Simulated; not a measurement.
**EuAl2Si2 (P-3m1): the equilibrium volume**

At what volume is EuAl2Si2 (P-3m1) free of pressure?

Computed with an electronic-structure code (DFT r²SCAN, scalar-relativistic, plane waves, PAW (the target; the first runs use scalar-relativistic PBE), unless a step's input says otherwise).

3 further runs of the same task are left out: 1 for a known fault of the program, 2 that didn't finish. Runs told in other sessions of the task aren't counted.

**1. The structure to begin with**

Symmetry: P-3m1, No. 164, trigonal system. Conventional cell: a = 4.195 Å, b = 4.195 Å, c = 7.283 Å, α = 90.00°, β = 90.00°, γ = 120.00°. Eu (site symmetry -3m) is surrounded by 6 Si at 3.08 Å. Around Al (site symmetry 3m) lie 4 Si at 2.55 to 2.68 Å. Around Si (site symmetry 3m) lie 4 Al at 2.55 to 2.68 Å and 3 Eu at 3.08 Å.

Structure file:

```
Eu Al Si
1.0
     4.19489    0.00000    0.00000
    -2.09744    3.63288    0.00000
     0.00000    0.00000    7.28312
Eu Al Si
1 2 2
Direct
  0.00000 0.00000 0.00000
  0.33333 0.66667 0.62980
  0.66667 0.33333 0.37020
  0.33333 0.66667 0.26170
  0.66667 0.33333 0.73830
```

The moments start at Eu 7.00 μB.

**2. Relaxing cell and atoms (PBE, 6×6×4 mesh)**

Input file input.yaml:

```yaml
crystal:
  lattice:
    - [4.1948895059, 0.0, 0.0]
    - [-2.097444753, 3.6328808783, 0.0]
    - [0.0, 0.0, 7.2831164562]
  atoms:
    - { symbol: Eu, position: [0.0, 0.0, 0.0], spin: 7.0 }
    - { symbol: Al, position: [0.3333333333, 0.6666666667, 0.6298] }
    - { symbol: Al, position: [0.6666666667, 0.3333333333, 0.3702] }
    - { symbol: Si, position: [0.3333333333, 0.6666666667, 0.2617] }
    - { symbol: Si, position: [0.6666666667, 0.3333333333, 0.7383] }
basis:
  ecutwfc: 420
  ecutrho_ratio: 4
kpoints:
  mp_grid: { grid: [6, 6, 4] }
hamiltonian:
  xc: pbe
scf:
  occupations: { method: gaussian, width: 0.05 }
output:
  forces: true
  stress: true
  eigenvalues: true
  populations: true
magnetization:
  spin_polarized: true
relax:
  f_tol: 0.03
  max_steps: 60
  cell: { stress_tol: 0.3 }
```

On the command line:

```
dft run input.yaml --threads 4 --pin off --max-ram 7168MiB --backend cpu --events-out ev --progress --plain --runs-dir out
```

The program printed:

```text
Warning: RAYON_NUM_THREADS=4 ignored (pool sized by the plan → 4); use --threads N
Eu: projections on atomic orbitals take those of the free atom [Kr 4d10] 4f7 5s2 5p6 5d0 6s2, of charge +0.00 (hamiltonian.pseudopotentials.projection_atoms); the dataset's partial waves leave at most 1.0e-3 of an orbital's norm unspanned inside its sphere
Engine: dft, aarch64-unknown-linux-gnu
Pseudopotentials: kind: paw
Pseudopotential: Eu, paw, valence charge 17, recommended cutoff 420 eV (normal), Eu.paw
Pseudopotential: Al, paw, valence charge 3, recommended cutoff 420 eV (normal), Al.paw
Pseudopotential: Si, paw, valence charge 4, recommended cutoff 420 eV (normal), Si.paw
Functional definition: PBE
  parameter kappa = 0.804
  parameter beta = 0.06672455060314922
  exchange = pbe_x(kappa = kappa, mu = beta*pi^2/3)
  correlation = pbe_c(beta = beta)
Crystal: 5 atoms, lattice volume = 110.991 Å³
Basis set: ecut = 420 eV, 2083 PW (Γ), exchange–correlation on 60×60×100 points (8 copies of the dense FFT grid, shifted against one another)
Bands: 24, of which v1, the nominal top of the filled ones, is band 16 counted from 1 (15 counted from 0)
Symmetry: 12 space group operations
Space group: P-3m1 (ITA 164), of the structure as read, at distance tolerance 4.8e-5 Å
Magnetic group: BNS 164.85 (UNI 1315), of the structure as read, at distance tolerance 4.8e-5 Å
k-points: 24 of 144
Non-local potential: Eu, projectors of the file, l = 0: 3, l = 1: 2, l = 2: 2, l = 3: 3
Non-local potential: Al, projectors of the file, l = 0: 2, l = 1: 2, l = 2: 1
Non-local potential: Si, projectors of the file, l = 0: 2, l = 1: 2, l = 2: 2
PAW form: soft (Blöchl's): semilocal exchange-correlation on the pseudo side does not see the compensation charge
PAW one-centre angular grid: Eu, 590 points (default); XC on 64 Gauss nodes
PAW one-centre angular grid: Al, 110 points (default); XC on 64 Gauss nodes
PAW one-centre angular grid: Si, 110 points (default); XC on 64 Gauss nodes
Initial density: superposition of atomic densities (chi_scale 0.1, normalization cell)
Starting moments: Σ|m| = 7 μB on 1 of 5 sites
Initial wavefunctions: pseudopotential atomic-orbital guess
Functional: x = pbe(κ = 0.804, μ = 0.2195149727645171), c = pbe(β = 0.06672455060314922)
SCF iter   1: F=—  HF=-11114.547661 eV  |F-HF|=—  |Δ(HF+E_count)|=         —  Δρ=2.52e-2 (↑2.52e-2 ↓1.96e-2)  dr2=1.72e0  dr2_m=2.71e-1  M=6.740 μB ∫|m|=6.894 μB  β_m=0.30  ethr=3.10e-3  ⟨swp⟩=6.7  Hψ=6152  notcnv=0
Mixer restart at iter 1: flushing history
preconditioner: auto → Kerker (q_TF=auto, 2.206 Å⁻¹)  [metal: Δε(μ)=0.013 eV  Ē_g=6.145 eV  σ=0.050 eV  W_gap=0.15  n_scr=22 (ndim 8)  ℏωp=16.9 eV  f_vac=0.000  D(μ)=7.37/eV (n_scr^D=86)]
spin=Collinear: Kerker preconditioning applied to the charge; magnetization (m = ρ↑ − ρ↓) channel mixes plain (no charge-response kernel on spin).
SCF iter   2: F=—  HF=-11114.578699 eV  |F-HF|=—  |Δ(HF+E_count)|=   3.10e-2  Δρ=1.77e-2 (↑1.77e-2 ↓1.47e-2)  dr2=9.88e-1  dr2_m=1.27e-1  M=6.746 μB ∫|m|=6.912 μB  β_m=0.63  ethr=3.10e-3  ⟨swp⟩=2.6  Hψ=2041  notcnv=0  defer=53
SCF iter   3: F=—  HF=-11114.703249 eV  |F-HF|=—  |Δ(HF+E_count)|=   1.25e-1  Δρ=1.15e-2 (↑1.15e-2 ↓2.85e-3)  dr2=2.14e-1  dr2_m=3.31e-2  M=6.848 μB ∫|m|=7.042 μB  β_m=0.58  ethr=3.10e-3  ⟨swp⟩=2.5  Hψ=2056  notcnv=0  defer=60
SCF iter   4: F=—  HF=-11114.792854 eV  |F-HF|=—  |Δ(HF+E_count)|=   8.96e-2  Δρ=4.55e-3 (↑4.55e-3 ↓1.72e-3)  dr2=6.74e-2  dr2_m=3.71e-3  M=6.876 μB ∫|m|=7.069 μB  β_m=0.79  ethr=6.89e-4  ⟨swp⟩=3.7  Hψ=2394  notcnv=0  defer=66
SCF iter   5: F=—  HF=-11114.854185 eV  |F-HF|=—  |Δ(HF+E_count)|=   6.13e-2  Δρ=1.31e-3 (↑1.31e-3 ↓7.00e-4)  dr2=7.13e-3  dr2_m=2.73e-4  M=6.919 μB ∫|m|=7.123 μB  β_m=0.86  ethr=2.18e-4  ⟨swp⟩=3.8  Hψ=2772  notcnv=0  defer=84
SCF iter   6: F=—  HF=-11114.854316 eV  |F-HF|=—  |Δ(HF+E_count)|=   1.31e-4  Δρ=3.30e-4 (↑3.30e-4 ↓2.87e-4)  dr2=5.77e-4  dr2_m=6.75e-6  M=6.918 μB ∫|m|=7.118 μB  β_m=0.93  ethr=2.30e-5  ⟨swp⟩=2.5  Hψ=2418  notcnv=0  defer=88
SCF iter   7: F=—  HF=-11114.854487 eV  |F-HF|=—  |Δ(HF+E_count)|=   1.71e-4  Δρ=8.84e-5 (↑8.84e-5 ↓8.18e-5)  dr2=7.18e-5  dr2_m=5.18e-7  M=6.916 μB ∫|m|=7.114 μB  β_m=0.96  ethr=1.86e-6  ⟨swp⟩=2.4  Hψ=1999  notcnv=0  defer=89
SCF iter   8: F=—  HF=-11114.855009 eV  |F-HF|=—  |Δ(HF+E_count)|=   5.22e-4  Δρ=1.15e-4 (↑1.15e-4 ↓2.86e-5)  dr2=2.01e-5  dr2_m=3.44e-6  M=6.917 μB ∫|m|=7.114 μB  β_m=0.98  ethr=2.32e-7  ⟨swp⟩=2.0  Hψ=1958  notcnv=0  defer=88
SCF iter   9: F=—  HF=-11114.855026 eV  |F-HF|=—  |Δ(HF+E_count)|=   1.71e-5  Δρ=1.59e-5 (↑1.59e-5 ↓8.06e-6)  dr2=8.66e-7  dr2_m=4.20e-8  M=6.917 μB ∫|m|=7.114 μB  β_m=0.99  ethr=6.49e-8  ⟨swp⟩=2.0  Hψ=1892  notcnv=0  defer=88
SCF iter  10: F=—  HF=-11114.855027 eV  |F-HF|=—  |Δ(HF+E_count)|=   7.94e-7  Δρ=2.83e-6 (↑2.83e-6 ↓2.31e-6)  dr2=7.57e-8  dr2_m=1.13e-9  M=6.917 μB ∫|m|=7.114 μB  β_m=1.00  ethr=2.79e-9  ⟨swp⟩=2.0  Hψ=1894  notcnv=0  defer=88
SCF iter  11: F=-11114.855027 eV  HF=-11114.855027 eV  |F-HF|=7.28e-9  |Δ(HF+E_count)|=   2.32e-8  Δρ=1.97e-6 (↑1.97e-6 ↓6.25e-7)  dr2=5.88e-9  dr2_m=1.05e-9  M=6.917 μB ∫|m|=7.114 μB  ethr=2.44e-10  ⟨swp⟩=10.0  Hψ=5890  notcnv=0
SCF 1 converged in 11 iterations: F = -11114.855027 eV  dr2 = 5.88e-9
relax step   1: F+E_penalty+E_count = -11114.85502708 eV  Δ(F+E_penalty+E_count) = +0.000e0 eV  max|allowed force component| = 4.448e-1 eV/Å  Δτ_max = 0.0000 Å  P = -2.433 GPa  Ω = 110.991 Å³  (11 SCF iters, dr2 threshold 1.00e-7 eV, accepted)
[... 18 lines left out ...]
relax step   2: F+E_penalty+E_count = -11114.93238233 eV  Δ(F+E_penalty+E_count) = -7.736e-2 eV  max|allowed force component| = 8.131e-2 eV/Å  Δτ_max = 0.0333 Å  P = -0.017 GPa  Ω = 106.934 Å³  energy of the carried Pulay correction = +1.201e-3 eV  (9 SCF iters, dr2 threshold 5.00e-7 eV, accepted)
[... 13 lines left out ...]
relax step   3: F+E_penalty+E_count = -11114.93361790 eV  Δ(F+E_penalty+E_count) = -1.236e-3 eV  max|allowed force component| = 3.138e-2 eV/Å  Δτ_max = 0.0142 Å  P = -0.003 GPa  Ω = 106.673 Å³  energy of the carried Pulay correction = +1.280e-3 eV  (8 SCF iters, dr2 threshold 4.13e-7 eV, accepted)
[... 13 lines left out ...]
relax step   4: F+E_penalty+E_count = -11114.93372656 eV  Δ(F+E_penalty+E_count) = -1.087e-4 eV  max|allowed force component| = 3.221e-3 eV/Å  Δτ_max = 0.0042 Å  P = -0.017 GPa  Ω = 106.770 Å³  energy of the carried Pulay correction = +1.250e-3 eV  (8 SCF iters, dr2 threshold 6.15e-8 eV, accepted)
[... 14 lines left out ...]
relax step   5: F+E_penalty+E_count = -11114.93270709 eV  Δ(F+E_penalty+E_count) = +1.019e-3 eV  max|allowed force component| = 3.181e-3 eV/Å  Δτ_max = 0.0000 Å  P = -0.027 GPa  Ω = 106.770 Å³  stress off target by 3.52e-2 GPa  SCF on the basis re-selected at this cell (its energy is not comparable with the rows above)  (8 SCF iters)
basis re-selected at this cell: Δ(F+E_penalty+E_count) = +1.019e-3 eV, ΔP = -0.010 GPa vs the last step (what re-selecting the basis moved, of the pressure what is left beyond the Pulay correction that the steps carried, after the strain that the cell walked since its last selection, with what the two solves' SCF thresholds leave and, on support functions, any second-order correction that the steps lacked; it is no measure of the basis error at this ecutwfc). The dense FFT grid was sized anew with the basis: this SCF ran on 30×30×48 points, the steps before it on 30×30×50, so part of this shift can come from that change (see relax.cell in the input reference). This SCF's stress stands 3.52e-2 GPa from its target on what of the cell is left free (relax.cell.stress_tol is 3.00e-1 GPa) and its largest allowed force component is 3.18e-3 eV/Å (relax.f_tol is 3.00e-2 eV/Å): within both
SCF converged after 8 iterations
Magnetization: 6.8489 μB (18.9244 up, 12.0756 down)
Absolute magnetization: 7.0712 μB (∫|ρ↑−ρ↓|, with the PAW one-centre terms)
Spin contamination: 0.0762 ħ² per cell (⟨S²⟩ above its minimum at these occupations)
Per-site moments (μB) at R_I (Å): [(6.661761331504276, 1.2594696740768543), (-0.0041669773540165544, 1.0412252209179675), (-0.004166977354016556, 1.0412252209179675), (-0.030267318902123946, 1.0412252209179675), (-0.030267318902124165, 1.0412252209179675)]
Free energy (F): -11114.932707 eV
Harris-Foulkes:  -11114.932707 eV  (|F-HF|=6.00e-11)
Internal energy: -11114.929783 eV  (E = F + TS)
E sigma→0 (E₀):  -11114.931245 eV
Entropy (-TS):   -0.002924 eV (-0.585 meV/atom)
Fermi energy:    8.262332 eV
--- Per-component energies (eV) ---
  E_band       = -4.494343
  E_kinetic    = 481.981901
  E_local      = -2632.510476  (includes V_loc(G=0)·N_el)
  E_nonlocal   = 535.609029
  E_hartree    = 1097.259120
  E_xc         = -369.745839
  E_vxc        = -357.743199  (∫ρ·V_xc dr)
  E_paw        = -8342.551751  (= ΣΔE_a)
  E_vpaw       = -226.350310  (= ΣTr[D̂ρ^β])
  E_aug_tail   = 0.000009  (compensation charges beyond the density's cutoff)
  E_ewald      = -1884.971778
  E_smearing   = -0.002924  (= −TS)
  E_closure    = 0.000000  (closes the sum)
  Σ components = -11114.932707   (vs F -11114.932707, Δ=0.00e0)
--- Forces (eV/Å), atoms counted from 1 ---
  atom   1  Eu     0.00000000    -0.00000000     0.00000000
  atom   2  Al    -0.00000000     0.00000000     0.00051371
  atom   3  Al     0.00000000    -0.00000000    -0.00051371
  atom   4  Si    -0.00000000     0.00000000     0.00318082
  atom   5  Si     0.00000000    -0.00000000    -0.00318082
  max |Σ_I F_I| component: 9.25e-18 eV/Å
--- Stress (GPa, compression-positive) ---
       -0.022926       0.000000      -0.000000
        0.000000      -0.022926       0.000000
       -0.000000       0.000000      -0.035234
  P = ⅓ Tr σ = -0.0270 GPa (-0.270 kbar)
--- Band table (eV; the first three rows and the last of 48) ---
  k-point 0 ↑: bands = ["-32.7975", "-11.6330", "-11.4593", "-11.4593", "-2.1447", "0.2401", "3.2305", "6.6502", "6.6502", "7.6421", "7.6421", "7.6526", "7.8493", "7.9841", "7.9841", "8.0923", "8.3407", "8.9069", "8.9069", "9.1845", "9.6900", "9.7793", "9.7793", "10.5302"]
  k-point 1 ↑: bands = ["-32.7975", "-11.6337", "-11.4593", "-11.4593", "-2.0066", "-0.1690", "3.9324", "6.7697", "6.7697", "7.1350", "7.5673", "7.5673", "7.8175", "7.9908", "7.9908", "8.0924", "8.1133", "8.4404", "8.4404", "8.5977", "9.7119", "9.7119", "10.2903", "10.9552"]
  k-point 2 ↑: bands = ["-32.7975", "-11.6345", "-11.4593", "-11.4593", "-1.8158", "-0.5697", "5.0754", "5.8871", "6.9722", "6.9722", "7.3833", "7.3833", "7.8559", "7.9977", "7.9977", "8.0498", "8.0923", "8.1786", "8.1786", "8.4939", "9.5233", "9.5233", "10.4209", "12.0398"]
  k-point 23 ↓: bands = ["-29.7749", "-9.3984", "-9.3984", "-9.3483", "0.3413", "0.3413", "3.1892", "3.1892", "4.3958", "5.3801", "6.5396", "6.5396", "9.8115", "9.8115", "11.7186", "11.8207", "12.2127", "12.2127", "12.6562", "12.6562", "12.7096", "12.8052", "13.1191", "13.4547"]
--- Relaxed structure (4 steps of the walk, 4 accepted, 1 SCFs on fresh bases) ---
  F+E_penalty+E_count = -11114.93270709 eV   max|allowed force component| = 3.181e-3 eV/Å   (the final SCF, on the basis selected at the relaxed cell)
  cell:  # Å, volume = 106.7705 Å³
    - [4.198659387516987, 2.889354397594854e-11, -8.965959240296647e-34]
    - [-2.099329693783516, 3.6361456914132755, -4.252362410047425e-34]
    - [-1.556659006040074e-33, -1.7512413817950832e-33, 6.9935744620549425]
  atoms:
    - { symbol: Eu, position: [1.1263059708774993e-34, -7.775364363669601e-35, -4.763684574891193e-20] }
    - { symbol: Al, position: [0.33333333333333337, 0.6666666666666666, 0.6339325040956093] }
    - { symbol: Al, position: [0.6666666666666667, 0.3333333333333333, 0.3660674959043907] }
    - { symbol: Si, position: [0.33333333333333337, 0.6666666666666666, 0.26544087374714914] }
    - { symbol: Si, position: [0.6666666666666667, 0.3333333333333333, 0.7345591262528509] }
--- Löwdin populations: 5 sites ---
  site symbol       q [e]    m [muB]
     0     Eu     16.9413     6.9354
     1     Al      2.6761     0.0149
     2     Al      2.6761     0.0149
     3     Si      4.2867    -0.0640
     4     Si      4.2867    -0.0640
  spilling = 0.004295 (of n_electrons = 31.000000)
```

Run time: 17 s. Hardware: 4 threads of Arm Neoverse V1, shared host; peak memory 0.52 GiB.

The steps of the relaxation:

```tsv
step	energy from step 1 (meV/atom)	largest force component (eV/Å)	pressure (GPa)	volume (Å³/atom)
1	0.0	0.445	-2.43	22.198
2	-15.5	0.081	-0.02	21.387
3	-15.7	0.031	0.00	21.335
4	-15.7	0.003	-0.02	21.354
5	-15.5	0.003	-0.03	21.354
```

Step 1 is the start. Step 5 repeats the geometry before it on a plane-wave basis chosen anew for the final cell, which shifts the energy by +0.2 meV/atom.

Read off: volume 21.354 Å³/atom, pressure -0.03 GPa, no gap, spin moments in the atoms' spheres Eu 6.66 μB.

[end of part 1 of 3]
